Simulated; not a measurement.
# CH₅FOSi: ionisation energy by level of theory

How much energy removes an electron from CH₅FOSi at fixed geometry? The cation is run at each level and the neutral's energy taken from earlier runs.

Computed with an electronic-structure code, Gaussian basis. Level: unrestricted cation, the program's frozen cores in correlated methods.

Plan: UKS PBE-D4/def2-TZVPP; UKS r2SCAN-D4/def2-TZVPP; UKS PBE0-D4/def2-TZVPP; UKS B3LYP-D4/def2-TZVPP; UKS wB97X-V/def2-TZVPP; UKS wB97M-V/def2-TZVPP; UKS B2PLYP/def2-TZVPP; UHF-CCSD(T)/def2-TZVPP; UHF-MP2/def2-QZVPP; extrapolation to the limit; then −ε(HOMO) from the neutral's earlier runs with LDA (SPW92), PBE-D4, revPBE-D4, BLYP-D4, r2SCAN-D4, B97M-V, PBE0-D4, B3LYP-D4, r2SCANh-D4, r2SCAN0-D4, HSE06-D4, BHLYP-D4, CAM-B3LYP-D4, LC-ωPBE, ωB97X-V, ωB97M-V.

## Step 1: The relaxed structure

The geometry comes from an earlier relaxation with PBE0-D4 in a triple-zeta def2 set; it is a stationary point, not always the lowest conformer.

SMILES `CO[SiH2]F`, 9 atoms, charge 0, spin multiplicity 1.

Atoms are counted from 1 here; the program's logs count them from 0.

Bond lengths: C1–O2 1.412 Å, C1–H5 1.093 Å, C1–H6 1.091 Å, C1–H7 1.096 Å, O2–Si3 1.623 Å, Si3–F4 1.598 Å, Si3–H8 1.474 Å, Si3–H9 1.483 Å. Angles: O2–C1–H5 110.6°, O2–C1–H6 108.3°, O2–C1–H7 111.7°, H5–C1–H6 108.8°, H5–C1–H7 108.8°, H6–C1–H7 108.6°, C1–O2–Si3 125.2°, O2–Si3–F4 111.1°, O2–Si3–H8 106.8°, O2–Si3–H9 110.6°, F4–Si3–H8 108.2°, F4–Si3–H9 105.9°, H8–Si3–H9 114.2°.

## Step 2: Cation, UKS PBE-D4/def2-TZVPP

Contents of in.yaml:

```yaml
crystal:
  periodic: [false, false, false]
  atoms:
    - {symbol: C, position_ang: [-0.280151, 1.150704, -0.688409]}
    - {symbol: O, position_ang: [-0.743622, -0.064236, -0.137979]}
    - {symbol: Si, position_ang: [0.168871, -1.127669, 0.679938]}
    - {symbol: F, position_ang: [1.201979, -1.865174, -0.290096]}
    - {symbol: H, position_ang: [0.189553, 0.979012, -1.660793]}
    - {symbol: H, position_ang: [-1.135914, 1.813647, -0.822990]}
    - {symbol: H, position_ang: [0.443391, 1.643456, -0.028981]}
    - {symbol: H, position_ang: [-0.748151, -2.141729, 1.231943]}
    - {symbol: H, position_ang: [0.992444, -0.434213, 1.700268]}
basis:
  gaussian: {orbitals: def2-TZVPP}
total_charge: 1
magnetization: {spin_polarized: true, initial_magnetization: 1}
hamiltonian: {xc: pbe, dispersion: d4}
```

Command:

```sh
> dft run in.yaml --threads 2 --pin off --events-out ev --progress --plain --max-ram 32768MiB --backend cpu
```

The program printed:

```text
Functional definition: PBE
  name "PBE"
  cite "Perdew, Burke & Ernzerhof, Phys. Rev. Lett. 77, 3865 (1996) doi:10.1103/PhysRevLett.77.3865"
  parent pbe
  parameter kappa = 0.804
  parameter beta = 0.06672455060314922
  exchange = pbe_x(kappa = kappa, mu = beta*pi^2/3)
  correlation = pbe_c(beta = beta)
1070 factors; their error is unknown
mean field evaluation 1: about -13722.0949 eV, gradient 7.8e1 eV
mean field evaluation 2: about -13523.0861 eV, gradient 2.0e2 eV
mean field evaluation 4: about -13735.1442 eV, gradient 4.8e1 eV
mean field evaluation 8: about -13744.2221 eV, gradient 2.7e0 eV
mean field evaluation 16: about -13744.2659 eV, gradient 2.6e-1 eV
mean field evaluation 32: about -13744.2661 eV, gradient 1.3e-5 eV
mean field -13744.26608631 eV, -505.0924624736 hartree, gradient 1.3e-5 eV, S^2 0.752836; 5 other end points of the search recorded, 0 dependent functions left out
reference -13744.26612424 eV, -505.0924638676 hartree; 21, 20 occupied and 184, 185 virtual orbitals, 1070 factors
Total energy: -13744.38277236 eV, -505.0967506071 hartree
```

Wall time 15 s (2 threads, shared host); peak memory 0.51 GiB.

Less the neutral's -13755.0592 eV (earlier run), this gives 10.676 eV. ⟨S²⟩ = 0.753.

## Step 3: Cation, UKS r2SCAN-D4/def2-TZVPP

Edit in.yaml of step 2 so:

```diff
@@ -16,2 +16,2 @@
 magnetization: {spin_polarized: true, initial_magnetization: 1}
-hamiltonian: {xc: pbe, dispersion: d4}
+hamiltonian: {xc: r2scan, dispersion: d4}
```

Launched as before.

The program printed:

```text
Functional definition: r2SCAN
  name "r2SCAN"
  cite "Furness, Kaplan, Ning, Perdew & Sun, J. Phys. Chem. Lett. 11, 8208 (2020) doi:10.1021/acs.jpclett.0c02405"
  cite "Furness, Kaplan, Ning, Perdew & Sun, J. Phys. Chem. Lett. 11, 9248 (2020) doi:10.1021/acs.jpclett.0c03077"
  parent r2scan
  parameter k0 = 0.174
  parameter k1 = 0.065
  parameter a1 = 4.9479
  exchange = r2scan_x(k0 = k0, k1 = k1, a1 = a1)
  correlation = r2scan_c
1070 factors; their error is unknown
mean field evaluation 1: about -13731.9257 eV, gradient 7.3e1 eV
mean field evaluation 2: about -13587.0113 eV, gradient 1.8e2 eV
mean field evaluation 4: about -13744.4163 eV, gradient 4.2e1 eV
mean field evaluation 8: about -13751.1452 eV, gradient 9.4e-1 eV
mean field evaluation 16: about -13751.1268 eV, gradient 2.7e-1 eV
mean field evaluation 32: about -13751.1269 eV, gradient 5.9e-6 eV
mean field -13751.12694890 eV, -505.3445945235 hartree, gradient 6.0e-6 eV, S^2 0.756987; 4 other end points of the search recorded, 0 dependent functions left out
reference -13751.12696182 eV, -505.3445949981 hartree; 21, 20 occupied and 184, 185 virtual orbitals, 1070 factors
Total energy: -13751.15490847 eV, -505.3456220188 hartree
```

Wall time 26 s (2 threads, shared host).

Less the neutral's -13762.0146 eV (earlier run), this gives 10.860 eV. ⟨S²⟩ = 0.757.

## Step 4: Cation, UKS PBE0-D4/def2-TZVPP

Edit in.yaml of step 3 so:

```diff
@@ -16,2 +16,2 @@
 magnetization: {spin_polarized: true, initial_magnetization: 1}
-hamiltonian: {xc: r2scan, dispersion: d4}
+hamiltonian: {xc: pbe0, dispersion: d4}
```

Same command.

The program printed:

```text
Functional definition: PBE0
  name "PBE0"
  cite "Adamo & Barone, J. Chem. Phys. 110, 6158 (1999) doi:10.1063/1.478522"
  cite "Perdew, Burke & Ernzerhof, Phys. Rev. Lett. 77, 3865 (1996) doi:10.1103/PhysRevLett.77.3865"
  parent pbe
  parameter a = 0.25
  parameter kappa = 0.804
  parameter beta = 0.06672455060314922
  exchange = (1 - a)*pbe_x(kappa = kappa, mu = beta*pi^2/3) + a*exact_x
  correlation = pbe_c(beta = beta)
1073 factors; their error is unknown
mean field evaluation 1: about -13728.3495 eV, gradient 6.7e1 eV
mean field evaluation 2: about -13660.9046 eV, gradient 1.4e2 eV
mean field evaluation 4: about -13741.6712 eV, gradient 2.9e1 eV
mean field evaluation 8: about -13744.8531 eV, gradient 1.2e0 eV
mean field evaluation 16: about -13744.8934 eV, gradient 2.3e-2 eV
mean field evaluation 32: about -13744.8935 eV, gradient 4.4e-6 eV
mean field -13744.89350732 eV, -505.1155197706 hartree, gradient 4.4e-6 eV, S^2 0.757667; 4 other end points of the search recorded, 0 dependent functions left out
reference -13744.89353609 eV, -505.1155208280 hartree; 21, 20 occupied and 184, 185 virtual orbitals, 1073 factors
Total energy: -13744.99089664 eV, -505.1190987622 hartree
```

Wall time 26 s (2 threads, shared host); peak memory 0.56 GiB.

The neutral molecule at this level: -13756.0834 eV. Difference: 11.092 eV. ⟨S²⟩ = 0.758.

## Step 5: Cation, UKS B3LYP-D4/def2-TZVPP

Edit in.yaml of step 4 so:

```diff
@@ -16,2 +16,2 @@
 magnetization: {spin_polarized: true, initial_magnetization: 1}
-hamiltonian: {xc: pbe0, dispersion: d4}
+hamiltonian: {xc: {name: B3LYP}, dispersion: d4}
```

The command is unchanged.

The program printed:

```text
Functional definition: B3LYP
  name "B3LYP"
  cite "Stephens, Devlin, Chabalowski & Frisch, J. Phys. Chem. 98, 11623 (1994) doi:10.1021/j100096a001"
  cite "Becke, Phys. Rev. A 38, 3098 (1988) doi:10.1103/PhysRevA.38.3098"
  cite "Lee, Yang & Parr, Phys. Rev. B 37, 785 (1988) doi:10.1103/PhysRevB.37.785"
  cite "Vosko, Wilk & Nusair, Can. J. Phys. 58, 1200 (1980) doi:10.1139/p80-159"
  parameter a0 = 0.2
  parameter ax = 0.72
  parameter ac = 0.81
  exchange = (1 - a0 - ax)*slater_x + ax*b88_x + a0*exact_x
  correlation = (1 - ac)*vwn_rpa_c + ac*lyp_c
1073 factors; their error is unknown
mean field evaluation 1: about -13736.4050 eV, gradient 7.2e1 eV
mean field evaluation 2: about -13636.6868 eV, gradient 1.6e2 eV
mean field evaluation 4: about -13750.3235 eV, gradient 3.6e1 eV
mean field evaluation 8: about -13755.2023 eV, gradient 6.8e-1 eV
mean field evaluation 16: about -13755.2219 eV, gradient 3.7e-3 eV
mean field evaluation 32: about -13754.8354 eV, gradient 4.5e0 eV
mean field -13755.22188465 eV, -505.4950806365 hartree, gradient 2.5e-5 eV, S^2 0.756531; 2 other end points of the search recorded, 0 dependent functions left out
reference -13755.22212671 eV, -505.4950895322 hartree; 21, 20 occupied and 184, 185 virtual orbitals, 1073 factors
Total energy: -13755.41041014 eV, -505.5020088208 hartree
```

It took 21 s on 2 threads, shared host; peak memory 0.55 GiB.

Less the neutral's -13766.5395 eV (earlier run), this gives 11.129 eV. ⟨S²⟩ = 0.757.

## Step 6: Cation, UKS wB97X-V/def2-TZVPP

Edit in.yaml of step 5 so:

```diff
@@ -16,2 +16,2 @@
 magnetization: {spin_polarized: true, initial_magnetization: 1}
-hamiltonian: {xc: {name: B3LYP}, dispersion: d4}
+hamiltonian: {xc: {name: wB97X-V}}
```

The command is unchanged.

The program printed:

```text
Functional definition: wB97X-V
  name "wB97X-V"
  cite "Mardirossian & Head-Gordon, Phys. Chem. Chem. Phys. 16, 9904 (2014) doi:10.1039/C3CP54374A"
  cite "Becke, J. Chem. Phys. 107, 8554 (1997) doi:10.1063/1.475007"
  cite "Vydrov & Van Voorhis, J. Chem. Phys. 133, 244103 (2010) doi:10.1063/1.3521275"
  parameter omega = 0.3/bohr
  parameter cx = 0.167
  parameter cx1 = 0.603
  parameter cx2 = 1.194
  parameter css0 = 0.556
  parameter css1 = -0.257
  parameter cos0 = 1.219
  parameter cos1 = -1.850
  parameter b = 6.0
  parameter c = 0.01
  exchange = spin_sum(e_x_unif_sr(omega)*poly(b97_u_x, 1 - cx, cx1, cx2)) + cx*exact_x_sr(omega) + exact_x_lr(omega)
  correlation = spin_sum(e_c_pw_same_spin*poly(b97_u_same, css0, css1))
      + integral(e_c_pw_opposite_spin*poly(b97_u_opposite, cos0, cos1)) + vv10(b, c)
1073 factors; their error is unknown
250 factors; integrals over basis functions are off by at most 1.1e-5 eV
mean field evaluation 1: about -13737.7448 eV, gradient 6.1e1 eV
mean field evaluation 2: about -13723.3519 eV, gradient 8.9e1 eV
mean field evaluation 4: about -13750.4682 eV, gradient 8.9e0 eV
mean field evaluation 8: about -13750.9480 eV, gradient 1.0e0 eV
mean field evaluation 16: about -13751.0444 eV, gradient 1.4e-1 eV
mean field evaluation 32: about -13751.0518 eV, gradient 4.8e-5 eV
mean field -13751.05180437 eV, -505.3418330129 hartree, gradient 2.1e-5 eV, S^2 0.756487; 4 other end points of the search recorded, 0 dependent functions left out
reference -13751.05180256 eV, -505.3418329464 hartree; 21, 20 occupied and 184, 185 virtual orbitals, 1073 factors
Total energy: -13751.05180256 eV, -505.3418329464 hartree
```

Run time: 71 s. Hardware: 2 threads, shared host; peak memory 0.94 GiB.

Less the neutral's -13762.3738 eV (earlier run), this gives 11.322 eV. ⟨S²⟩ = 0.756.

## Step 7: Cation, UKS wB97M-V/def2-TZVPP

Edit in.yaml of step 6 so:

```diff
@@ -16,2 +16,2 @@
 magnetization: {spin_polarized: true, initial_magnetization: 1}
-hamiltonian: {xc: {name: wB97X-V}}
+hamiltonian: {xc: {name: wB97M-V}}
```

Launched as before.

The program printed:

```text
Functional definition: wB97M-V
  name "wB97M-V"
  cite "Mardirossian & Head-Gordon, J. Chem. Phys. 144, 214110 (2016) doi:10.1063/1.4952647"
  cite "Becke, J. Chem. Phys. 107, 8554 (1997) doi:10.1063/1.475007"
  cite "Vydrov & Van Voorhis, J. Chem. Phys. 133, 244103 (2010) doi:10.1063/1.3521275"
  # Of w^i u^j: cxij and so on, Table III.
  parameter omega = 0.3/bohr
  parameter cx = 0.15
  parameter cx01 = 1.007
  parameter cx10 = 0.259
  parameter css00 = 0.443
  parameter css04 = -1.437
  parameter css10 = -4.535
  parameter css20 = -3.390
  parameter css43 = 4.278
  parameter cos00 = 1.000
  parameter cos10 = 1.358
  parameter cos20 = 2.924
  parameter cos21 = -8.812
  parameter cos60 = -1.390
  parameter cos61 = 9.142
  parameter b = 6.0
  parameter c = 0.01
  gx(w, u) = 1 - cx + cx01*u + cx10*w
  gss(w, u) = css00 + css04*u^4 + css10*w + css20*w^2 + css43*w^4*u^3
  gos(w, u) = cos00 + cos10*w + (cos20 + cos21*u)*w^2 + (cos60 + cos61*u)*w^6
  exchange = spin_sum(e_x_unif_sr(omega)*gx(b97_w, b97_u_x)) + cx*exact_x_sr(omega) + exact_x_lr(omega)
  correlation = spin_sum(e_c_pw_mod_same_spin*gss(b97_w, b97_u_same))
      + integral(e_c_pw_mod_opposite_spin*gos(b97_w_opposite, b97_u_opposite)) + vv10(b, c)
1073 factors; their error is unknown
250 factors; integrals over basis functions are off by at most 1.1e-5 eV
mean field evaluation 1: about -13738.0894 eV, gradient 6.1e1 eV
mean field evaluation 2: about -13721.8560 eV, gradient 9.1e1 eV
mean field evaluation 4: about -13751.0670 eV, gradient 8.9e0 eV
mean field evaluation 8: about -13751.5749 eV, gradient 1.0e0 eV
mean field evaluation 16: about -13751.6701 eV, gradient 2.8e-1 eV
mean field evaluation 32: about -13751.6737 eV, gradient 1.3e-4 eV
mean field -13751.67366341 eV, -505.3646859112 hartree, gradient 1.7e-5 eV, S^2 0.756007; 4 other end points of the search recorded, 0 dependent functions left out
reference -13751.67370845 eV, -505.3646875662 hartree; 21, 20 occupied and 184, 185 virtual orbitals, 1073 factors
Total energy: -13751.67370845 eV, -505.3646875662 hartree
```

It took 74 s on 2 threads, shared host; peak memory 0.98 GiB.

The neutral molecule at this level: -13762.9679 eV. Difference: 11.294 eV. ⟨S²⟩ = 0.756.

(Part 1 of 2 ends here.)

Hardware used for the timed runs behind this: 2 threads (processor not recorded), plus one NVIDIA H100 GPU for one of the runs. Some GPUs were shared, and the program was a development build.
